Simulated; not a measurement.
**GeNH₂ (doublet): B2PLYP, RPA-PBE over vertical spin and charge gaps and displaced geometries, cc-pVDZ**

Aim: run GeNH₂ (doublet) with these functionals over vertical spin and charge gaps and displaced geometries, and hold them against the top wave-function level at the same points.

Computed with an electronic-structure code, Gaussian basis. Level: cc-pVDZ, all electrons in the functionals, frozen cores in the correlation of double hybrids and RPA.

Plan: B2PLYP, RPA-PBE, at charge 0, doublet; charge 0, quartet; charge 1, singlet; charge 1, triplet; displaced geometry v1; displaced geometry v2.

34 further runs of the same task are left out: 12 for a known fault of the program, 7 that didn't finish, 15 set aside as unsound or not needed.

### Step 1. The geometry

The geometry is a PBE0/def2-TZVP stationary point (not a proven minimum). No spin-orbit coupling is included. The filled d shell of Ge may be among the frozen orbitals whatever the setting's name suggests; the logs give the count.

4 atoms, charge 0, spin multiplicity 2.

Atoms are counted from 1 here; the program's logs count them from 0.

Bond lengths: Ge1–N2 1.713 Å, Ge1–H3 1.581 Å, N2–H4 1.013 Å. Angles: N2–Ge1–H3 106.3°, Ge1–N2–H4 127.4°.

As a file:

```xyz
4
charge 0, multiplicity 2
Ge    0.0000   -0.0506    0.2877
N     0.0000    0.1992   -1.4068
H     0.0000    1.3856    0.9486
H     0.0000   -0.5080   -2.1327
```

No dispersion term is added.

The geometry shown and the zero of energy belong to the point charge 0, doublet. The yardstick, UCCSD(T), and other wave-function levels (R restricted, U unrestricted, valence and pair active spaces) come from earlier runs.

### Step 2. B2PLYP, charge 0, doublet

Contents of in.yaml:

```yaml
crystal:
  periodic: [false, false, false]
  atoms:
    - {symbol: Ge, position_ang: [0.000000, -0.050581, 0.287692]}
    - {symbol: N, position_ang: [0.000000, 0.199167, -1.406789]}
    - {symbol: H, position_ang: [0.000000, 1.385599, 0.948607]}
    - {symbol: H, position_ang: [0.000000, -0.508046, -2.132666]}
basis:
  gaussian: {orbitals: cc-pVDZ}
magnetization: {spin_polarized: true, initial_magnetization: 1}
hamiltonian: {xc: {name: B2PLYP}}
correlation: {electrons: outside_noble_gas}
```

Command:

```bash
dft run in.yaml --threads 1 --pin off --events-out ev --progress --plain --max-ram 2393MiB
```

Log:

```text
Functional definition: B2PLYP
  name "B2PLYP"
  cite "Grimme, J. Chem. Phys. 124, 034108 (2006) doi:10.1063/1.2148954"
  cite "Becke, Phys. Rev. A 38, 3098 (1988) doi:10.1103/PhysRevA.38.3098"
  cite "Lee, Yang & Parr, Phys. Rev. B 37, 785 (1988) doi:10.1103/PhysRevB.37.785"
  parameter a = 0.53
  parameter c = 0.27
  exchange = (1 - a)*b88_x + a*exact_x
  correlation = (1 - c)*lyp_c + c*(mp2_os + mp2_ss)
551 factors; integrals over basis functions are off by at most 1.2e-3 eV
mean field evaluation 1: about -58015.5046 eV, gradient 3.7e1 eV
mean field evaluation 2: about -58015.5059 eV, gradient 3.7e1 eV
mean field evaluation 4: about -58022.1989 eV, gradient 5.2e0 eV
mean field evaluation 8: about -58022.5521 eV, gradient 3.0e-1 eV
mean field evaluation 16: about -58022.5620 eV, gradient 2.5e-3 eV
mean field evaluation 32: about -58022.5615 eV, gradient 1.0e-1 eV
mean field -58022.56204092 eV, -2132.2898258987 hartree, gradient 7.5e-6 eV, S^2 0.781803; 4 other end points of the search recorded, 0 dependent functions left out
15 core orbitals not correlated: weight in the atoms' cores, before any rotation towards them, 0.995 or more for the frozen orbitals, at most 0.005 for the correlated occupied ones
reference -58022.56215849 eV, -2132.2898302193 hartree; 6, 5 occupied and 30, 31 virtual orbitals, 551 factors
second order -8.66119585 eV of doubles, -0.00000000 eV of singles
Total energy: -58024.90068137 eV, -2132.3757693500 hartree
```

Wall time 2 s (1 thread of Intel Xeon 6975P-C, shared host).

From the report: ⟨S²⟩ of the determinant 0.782 (pure doublet: 0.75).

### Step 3. B2PLYP, charge 0, quartet

in.yaml: that of step 2 with these lines changed.

```diff
@@ -9,3 +9,3 @@
   gaussian: {orbitals: cc-pVDZ}
-magnetization: {spin_polarized: true, initial_magnetization: 1}
+magnetization: {spin_polarized: true, initial_magnetization: 3}
 hamiltonian: {xc: {name: B2PLYP}}
```

Same command.

Log, shortened:

```text
Functional definition: B2PLYP
  name "B2PLYP"
  cite "Grimme, J. Chem. Phys. 124, 034108 (2006) doi:10.1063/1.2148954"
  cite "Becke, Phys. Rev. A 38, 3098 (1988) doi:10.1103/PhysRevA.38.3098"
  cite "Lee, Yang & Parr, Phys. Rev. B 37, 785 (1988) doi:10.1103/PhysRevB.37.785"
[...]
551 factors; integrals over basis functions are off by at most 1.2e-3 eV
[...]
mean field -58020.09878042 eV, -2132.1993027450 hartree, gradient 5.5e-6 eV, S^2 3.763589; 2 other end points of the search recorded, 0 dependent functions left out
15 core orbitals not correlated: weight in the atoms' cores, before any rotation towards them, 0.990 or more for the frozen orbitals, at most 0.008 for the correlated occupied ones
reference -58020.09890293 eV, -2132.1993072470 hartree; 7, 4 occupied and 29, 32 virtual orbitals, 551 factors
second order -6.54838951 eV of doubles, -0.00000000 eV of singles
Total energy: -58021.86696809 eV, -2132.2642824435 hartree
```

Wall time 1.3 s (1 thread of Intel Xeon 6975P-C, shared host).

From the report: ⟨S²⟩ of the determinant 3.764 (pure quartet: 3.75).

From charge 0, doublet: +292.7 kJ/mol.

### Step 4. B2PLYP, charge 1, singlet

in.yaml: that of step 3 with these lines changed.

```diff
@@ -9,3 +9,4 @@
   gaussian: {orbitals: cc-pVDZ}
-magnetization: {spin_polarized: true, initial_magnetization: 3}
+total_charge: 1
+magnetization: {spin_polarized: true, initial_magnetization: 0}
 hamiltonian: {xc: {name: B2PLYP}}
```

Same command.

Log, shortened:

```text
Functional definition: B2PLYP
  name "B2PLYP"
  cite "Grimme, J. Chem. Phys. 124, 034108 (2006) doi:10.1063/1.2148954"
  cite "Becke, Phys. Rev. A 38, 3098 (1988) doi:10.1103/PhysRevA.38.3098"
  cite "Lee, Yang & Parr, Phys. Rev. B 37, 785 (1988) doi:10.1103/PhysRevB.37.785"
[...]
551 factors; integrals over basis functions are off by at most 1.2e-3 eV
[...]
mean field -58013.90608287 eV, -2131.9717253075 hartree, gradient 1.6e-6 eV, S^2 0.624020; 6 other end points of the search recorded, 0 dependent functions left out
15 core orbitals not correlated: weight in the atoms' cores, before any rotation towards them, 0.995 or more for the frozen orbitals, at most 0.004 for the correlated occupied ones
reference -58013.90619791 eV, -2131.9717295352 hartree; 5, 5 occupied and 31, 31 virtual orbitals, 551 factors
second order -7.65428489 eV of doubles, -0.00000000 eV of singles
Total energy: -58015.97285483 eV, -2132.0476777761 hartree
```

It took 4.3 s on 1 thread of Intel Xeon 6975P-C, shared host.

From the report: ⟨S²⟩ of the determinant 0.624 (pure singlet: 0.00). The determinant is far from a pure spin state, so its energy mixes those of several spin states (harmless only where they are near-degenerate, as at dissociation).

From charge 0, doublet: +861.4 kJ/mol.

### Step 5. B2PLYP, charge 1, triplet

in.yaml: that of step 4 with these lines changed.

```diff
@@ -10,3 +10,3 @@
 total_charge: 1
-magnetization: {spin_polarized: true, initial_magnetization: 0}
+magnetization: {spin_polarized: true, initial_magnetization: 2}
 hamiltonian: {xc: {name: B2PLYP}}
```

The command is unchanged.

Log, shortened:

```text
Functional definition: B2PLYP
  name "B2PLYP"
  cite "Grimme, J. Chem. Phys. 124, 034108 (2006) doi:10.1063/1.2148954"
  cite "Becke, Phys. Rev. A 38, 3098 (1988) doi:10.1103/PhysRevA.38.3098"
  cite "Lee, Yang & Parr, Phys. Rev. B 37, 785 (1988) doi:10.1103/PhysRevB.37.785"
[...]
551 factors; integrals over basis functions are off by at most 1.2e-3 eV
[...]
mean field -58013.53860494 eV, -2131.9582207429 hartree, gradient 2.2e-6 eV, S^2 2.019480; 5 other end points of the search recorded, 0 dependent functions left out
15 core orbitals not correlated: weight in the atoms' cores, before any rotation towards them, 0.995 or more for the frozen orbitals, at most 0.006 for the correlated occupied ones
reference -58013.53871998 eV, -2131.9582249705 hartree; 6, 4 occupied and 30, 32 virtual orbitals, 551 factors
second order -6.49979782 eV of doubles, -0.00000000 eV of singles
Total energy: -58015.29366539 eV, -2132.0227180248 hartree
```

Run time: 3.8 s. Hardware: 1 thread of Intel Xeon 6975P-C, shared host.

From the report: ⟨S²⟩ of the determinant 2.019 (pure triplet: 2.00).

From charge 0, doublet: +926.9 kJ/mol.

### Step 6. B2PLYP, displaced geometry v1

Contents of in.yaml:

```yaml
crystal:
  periodic: [false, false, false]
  atoms:
    - {symbol: Ge, position_ang: [0.000228, -0.048298, 0.290337]}
    - {symbol: N, position_ang: [-0.000605, 0.185307, -1.415297]}
    - {symbol: H, position_ang: [0.047359, 1.431049, 0.897486]}
    - {symbol: H, position_ang: [-0.055418, -0.525410, -2.153984]}
basis:
  gaussian: {orbitals: cc-pVDZ}
magnetization: {spin_polarized: true, initial_magnetization: 1}
hamiltonian: {xc: {name: B2PLYP}}
correlation: {electrons: outside_noble_gas}
```

Same command.

Log, shortened:

```text
Functional definition: B2PLYP
  name "B2PLYP"
  cite "Grimme, J. Chem. Phys. 124, 034108 (2006) doi:10.1063/1.2148954"
  cite "Becke, Phys. Rev. A 38, 3098 (1988) doi:10.1103/PhysRevA.38.3098"
  cite "Lee, Yang & Parr, Phys. Rev. B 37, 785 (1988) doi:10.1103/PhysRevB.37.785"
[...]
551 factors; integrals over basis functions are off by at most 1.2e-3 eV
[...]
mean field -58022.56837450 eV, -2132.2900586534 hartree, gradient 5.4e-6 eV, S^2 0.783784; 4 other end points of the search recorded, 0 dependent functions left out
15 core orbitals not correlated: weight in the atoms' cores, before any rotation towards them, 0.995 or more for the frozen orbitals, at most 0.005 for the correlated occupied ones
reference -58022.56849262 eV, -2132.2900629941 hartree; 6, 5 occupied and 30, 31 virtual orbitals, 551 factors
second order -8.61760592 eV of doubles, -0.00000000 eV of singles
Total energy: -58024.89524621 eV, -2132.3755696117 hartree
```

It took 2 s on 1 thread of Intel Xeon 6975P-C, shared host.

From the report: ⟨S²⟩ of the determinant 0.784 (pure doublet: 0.75).

From charge 0, doublet: +0.5 kJ/mol.

### Step 7. B2PLYP, displaced geometry v2

Contents of in.yaml:

```yaml
crystal:
  periodic: [false, false, false]
  atoms:
    - {symbol: Ge, position_ang: [0.027108, -0.050729, 0.285576]}
    - {symbol: N, position_ang: [-0.137766, 0.207393, -1.397312]}
    - {symbol: H, position_ang: [-0.061146, 1.361401, 0.949904]}
    - {symbol: H, position_ang: [0.021963, -0.587513, -2.113155]}
basis:
  gaussian: {orbitals: cc-pVDZ}
magnetization: {spin_polarized: true, initial_magnetization: 1}
hamiltonian: {xc: {name: B2PLYP}}
correlation: {electrons: outside_noble_gas}
```

Same command.

Log, shortened:

```text
Functional definition: B2PLYP
  name "B2PLYP"
  cite "Grimme, J. Chem. Phys. 124, 034108 (2006) doi:10.1063/1.2148954"
  cite "Becke, Phys. Rev. A 38, 3098 (1988) doi:10.1103/PhysRevA.38.3098"
  cite "Lee, Yang & Parr, Phys. Rev. B 37, 785 (1988) doi:10.1103/PhysRevB.37.785"
[...]
553 factors; integrals over basis functions are off by at most 1.1e-3 eV
[...]
mean field -58022.45126470 eV, -2132.2857549476 hartree, gradient 6.7e-6 eV, S^2 0.782847; 4 other end points of the search recorded, 0 dependent functions left out
15 core orbitals not correlated: weight in the atoms' cores, before any rotation towards them, 0.994 or more for the frozen orbitals, at most 0.005 for the correlated occupied ones
reference -58022.45138348 eV, -2132.2857593126 hartree; 6, 5 occupied and 30, 31 virtual orbitals, 553 factors
second order -8.80279793 eV of doubles, -0.00000000 eV of singles
Total energy: -58024.82813892 eV, -2132.3731034641 hartree
```

Run time: 2.1 s. Hardware: 1 thread of Intel Xeon 6975P-C, shared host.

From the report: ⟨S²⟩ of the determinant 0.783 (pure doublet: 0.75).

From charge 0, doublet: +7.0 kJ/mol.

### Step 8. RPA-PBE, charge 0, doublet

Contents of in.yaml:

```yaml
crystal:
  periodic: [false, false, false]
  atoms:
    - {symbol: Ge, position_ang: [0.000000, -0.050581, 0.287692]}
    - {symbol: N, position_ang: [0.000000, 0.199167, -1.406789]}
    - {symbol: H, position_ang: [0.000000, 1.385599, 0.948607]}
    - {symbol: H, position_ang: [0.000000, -0.508046, -2.132666]}
basis:
  gaussian: {orbitals: cc-pVDZ}
magnetization: {spin_polarized: true, initial_magnetization: 1}
hamiltonian: {xc: {name: PBE}}
correlation: {method: rpa, electrons: outside_noble_gas}
```

Launched as before.

Log, shortened:

```text
Functional definition: PBE
  name "PBE"
  cite "Perdew, Burke & Ernzerhof, Phys. Rev. Lett. 77, 3865 (1996) doi:10.1103/PhysRevLett.77.3865"
  parent pbe
[...]
551 factors; integrals over basis functions are off by at most 1.2e-3 eV
[...]
mean field -58027.54238307 eV, -2132.4728500968 hartree, gradient 2.6e-6 eV, S^2 0.754012; 1 other end points of the search recorded, 0 dependent functions left out
15 core orbitals not correlated: weight in the atoms' cores, before any rotation towards them, 0.992 or more for the frozen orbitals, at most 0.006 for the correlated occupied ones
reference -57982.86954740 eV, -2130.8311536663 hartree; 6, 5 occupied and 30, 31 virtual orbitals, 551 factors
Total energy: -57994.61060411 eV, -2131.2626295422 hartree
```

Run time: 1.3 s. Hardware: 1 thread of Intel Xeon 6975P-C, shared host.

From the report: ⟨S²⟩ of the determinant 0.754 (pure doublet: 0.75).

### Step 9. RPA-PBE, charge 0, quartet

in.yaml: that of step 8 with these lines changed.

```diff
@@ -9,3 +9,3 @@
   gaussian: {orbitals: cc-pVDZ}
-magnetization: {spin_polarized: true, initial_magnetization: 1}
+magnetization: {spin_polarized: true, initial_magnetization: 3}
 hamiltonian: {xc: {name: PBE}}
```

Same command.

Log, shortened:

```text
Functional definition: PBE
  name "PBE"
  cite "Perdew, Burke & Ernzerhof, Phys. Rev. Lett. 77, 3865 (1996) doi:10.1103/PhysRevLett.77.3865"
  parent pbe
[...]
551 factors; integrals over basis functions are off by at most 1.2e-3 eV
[...]
mean field -58024.34074990 eV, -2132.3551922480 hartree, gradient 3.5e-6 eV, S^2 3.754376; 5 other end points of the search recorded, 0 dependent functions left out
15 core orbitals not correlated: weight in the atoms' cores, before any rotation towards them, 0.985 or more for the frozen orbitals, at most 0.012 for the correlated occupied ones
reference -57981.59408630 eV, -2130.7842813355 hartree; 7, 4 occupied and 29, 32 virtual orbitals, 551 factors
Total energy: -57991.50187766 eV, -2131.1483859522 hartree
```

It took 2 s on 1 thread of Intel Xeon 6975P-C, shared host.

From the report: ⟨S²⟩ of the determinant 3.754 (pure quartet: 3.75).

From charge 0, doublet: +299.9 kJ/mol.

### Step 10. RPA-PBE, charge 1, singlet

in.yaml: that of step 9 with these lines changed.

```diff
@@ -9,3 +9,4 @@
   gaussian: {orbitals: cc-pVDZ}
-magnetization: {spin_polarized: true, initial_magnetization: 3}
+total_charge: 1
+magnetization: {spin_polarized: true, initial_magnetization: 0}
 hamiltonian: {xc: {name: PBE}}
```

Same command.

Log, shortened:

```text
Functional definition: PBE
  name "PBE"
  cite "Perdew, Burke & Ernzerhof, Phys. Rev. Lett. 77, 3865 (1996) doi:10.1103/PhysRevLett.77.3865"
  parent pbe
[...]
551 factors; integrals over basis functions are off by at most 1.2e-3 eV
[...]
mean field -58018.78977368 eV, -2132.1511976346 hartree, gradient 3.1e-6 eV, S^2 0.000000; 7 other end points of the search recorded, 0 dependent functions left out
15 core orbitals not correlated: weight in the atoms' cores, before any rotation towards them, 0.994 or more for the frozen orbitals, at most 0.005 for the correlated occupied ones
reference -57973.90951219 eV, -2130.5018784456 hartree; 5, 5 occupied and 31, 31 virtual orbitals, 551 factors
Total energy: -57986.07695634 eV, -2130.9490237710 hartree
```

Run time: 2.5 s. Hardware: 1 thread of Intel Xeon 6975P-C, shared host.

From the report: ⟨S²⟩ of the determinant 0.000 (pure singlet: 0.00).

From charge 0, doublet: +823.4 kJ/mol.

### Step 11. RPA-PBE, charge 1, triplet

in.yaml: that of step 10 with these lines changed.

```diff
@@ -10,3 +10,3 @@
 total_charge: 1
-magnetization: {spin_polarized: true, initial_magnetization: 0}
+magnetization: {spin_polarized: true, initial_magnetization: 2}
 hamiltonian: {xc: {name: PBE}}
```

The command is unchanged.

Log, shortened:

```text
Functional definition: PBE
  name "PBE"
  cite "Perdew, Burke & Ernzerhof, Phys. Rev. Lett. 77, 3865 (1996) doi:10.1103/PhysRevLett.77.3865"
  parent pbe
[...]
551 factors; integrals over basis functions are off by at most 1.2e-3 eV
[...]
mean field -58017.69169723 eV, -2132.1108440694 hartree, gradient 3.8e-6 eV, S^2 2.004802; 7 other end points of the search recorded, 0 dependent functions left out
15 core orbitals not correlated: weight in the atoms' cores, before any rotation towards them, 0.992 or more for the frozen orbitals, at most 0.009 for the correlated occupied ones
reference -57975.06823787 eV, -2130.5444608290 hartree; 6, 4 occupied and 30, 32 virtual orbitals, 551 factors
Total energy: -57984.92028815 eV, -2130.9065169987 hartree
```

Wall time 3.1 s (1 thread of Intel Xeon 6975P-C, shared host).

From the report: ⟨S²⟩ of the determinant 2.005 (pure triplet: 2.00).

From charge 0, doublet: +935.0 kJ/mol.

### Step 12. RPA-PBE, displaced geometry v1

Contents of in.yaml:

```yaml
crystal:
  periodic: [false, false, false]
  atoms:
    - {symbol: Ge, position_ang: [0.000228, -0.048298, 0.290337]}
    - {symbol: N, position_ang: [-0.000605, 0.185307, -1.415297]}
    - {symbol: H, position_ang: [0.047359, 1.431049, 0.897486]}
    - {symbol: H, position_ang: [-0.055418, -0.525410, -2.153984]}
basis:
  gaussian: {orbitals: cc-pVDZ}
magnetization: {spin_polarized: true, initial_magnetization: 1}
hamiltonian: {xc: {name: PBE}}
correlation: {method: rpa, electrons: outside_noble_gas}
```

Launched as before.

Log, shortened:

```text
Functional definition: PBE
  name "PBE"
  cite "Perdew, Burke & Ernzerhof, Phys. Rev. Lett. 77, 3865 (1996) doi:10.1103/PhysRevLett.77.3865"
  parent pbe
[...]
551 factors; integrals over basis functions are off by at most 1.2e-3 eV
[...]
mean field -58027.55691221 eV, -2132.4733840330 hartree, gradient 1.3e-6 eV, S^2 0.754401; 1 other end points of the search recorded, 0 dependent functions left out
15 core orbitals not correlated: weight in the atoms' cores, before any rotation towards them, 0.993 or more for the frozen orbitals, at most 0.006 for the correlated occupied ones
reference -57982.84921544 eV, -2130.8304064806 hartree; 6, 5 occupied and 30, 31 virtual orbitals, 551 factors
Total energy: -57994.62732570 eV, -2131.2632440491 hartree
```

Run time: 1.2 s. Hardware: 1 thread of Intel Xeon 6975P-C, shared host.

From the report: ⟨S²⟩ of the determinant 0.754 (pure doublet: 0.75).

From charge 0, doublet: -1.6 kJ/mol.

### Step 13. RPA-PBE, displaced geometry v2

Contents of in.yaml:

```yaml
crystal:
  periodic: [false, false, false]
  atoms:
    - {symbol: Ge, position_ang: [0.027108, -0.050729, 0.285576]}
    - {symbol: N, position_ang: [-0.137766, 0.207393, -1.397312]}
    - {symbol: H, position_ang: [-0.061146, 1.361401, 0.949904]}
    - {symbol: H, position_ang: [0.021963, -0.587513, -2.113155]}
basis:
  gaussian: {orbitals: cc-pVDZ}
magnetization: {spin_polarized: true, initial_magnetization: 1}
hamiltonian: {xc: {name: PBE}}
correlation: {method: rpa, electrons: outside_noble_gas}
```

Launched as before.

Log, shortened:

```text
Functional definition: PBE
  name "PBE"
  cite "Perdew, Burke & Ernzerhof, Phys. Rev. Lett. 77, 3865 (1996) doi:10.1103/PhysRevLett.77.3865"
  parent pbe
[...]
553 factors; integrals over basis functions are off by at most 1.1e-3 eV
[...]
mean field -58027.48680273 eV, -2132.4708075571 hartree, gradient 6.8e-6 eV, S^2 0.753718; 1 other end points of the search recorded, 0 dependent functions left out
15 core orbitals not correlated: weight in the atoms' cores, before any rotation towards them, 0.992 or more for the frozen orbitals, at most 0.007 for the correlated occupied ones
reference -57982.73369842 eV, -2130.8261613085 hartree; 6, 5 occupied and 30, 31 virtual orbitals, 553 factors
Total energy: -57994.56059469 eV, -2131.2607917299 hartree
```

Run time: 1.3 s. Hardware: 1 thread of Intel Xeon 6975P-C, shared host.

From the report: ⟨S²⟩ of the determinant 0.754 (pure doublet: 0.75).

From charge 0, doublet: +4.8 kJ/mol.

### Step 14. Against the wave-function levels

No level is safe as a reference over these points; UCCSD(T) serves as a yardstick only. It comes from earlier runs at the same points. Energies in kJ/mol, counted from charge 0, doublet; blanks weren't run or aren't comparable.

| level | doublet to quartet | ionisation to the singlet cation | ionisation to the triplet cation | displacement v1 | displacement v2 |
| --- | --- | --- | --- | --- | --- |
| UCCSD(T) | 284.2 | 815.8 | 916.7 | -0.5 | 7.2 |
| B2PLYP | 292.7 | 861.4 | 926.9 | 0.5 | 7.0 |
| RPA-PBE | 299.9 | 823.4 | 935.0 | -1.6 | 4.8 |

Largest miss and mean time a point (UCCSD(T) took 6 s a point; shared hosts):

| level | largest miss (kJ/mol) | where | time a point |
| --- | --- | --- | --- |
| B2PLYP | +45.6 | ionisation to the singlet cation | 2.6 s |
| RPA-PBE | +18.2 | ionisation to the triplet cation | 1.9 s |

### Step 15. Summary of results

| quantity | value |
| --- | --- |
| doublet to quartet, UCCSD(T) | 284.2 kJ/mol |
| ionisation to the singlet cation, UCCSD(T) | 815.8 kJ/mol |
| ionisation to the triplet cation, UCCSD(T) | 916.7 kJ/mol |
| displacement v1, UCCSD(T) | -0.5 kJ/mol |
| displacement v2, UCCSD(T) | 7.2 kJ/mol |
| largest miss, B2PLYP | +45.6 kJ/mol (ionisation to the singlet cation) |
| largest miss, RPA-PBE | +18.2 kJ/mol (ionisation to the triplet cation) |

**Reading.** Of the functionals, RPA-PBE keep the smallest largest miss at the points compared (at most 18.2 kJ/mol) and B2PLYP strays most (45.6 kJ/mol, at ionisation to the singlet cation). B2PLYP clearly breaks the spin symmetry at some points (⟨S²⟩ up to 0.62 above the pure value), so energy there is bought with a mixed spin. Functionals and the yardstick converge differently with the basis, so part of each miss in cc-pVDZ is the basis. The yardstick itself may be off where one determinant is a poor start.
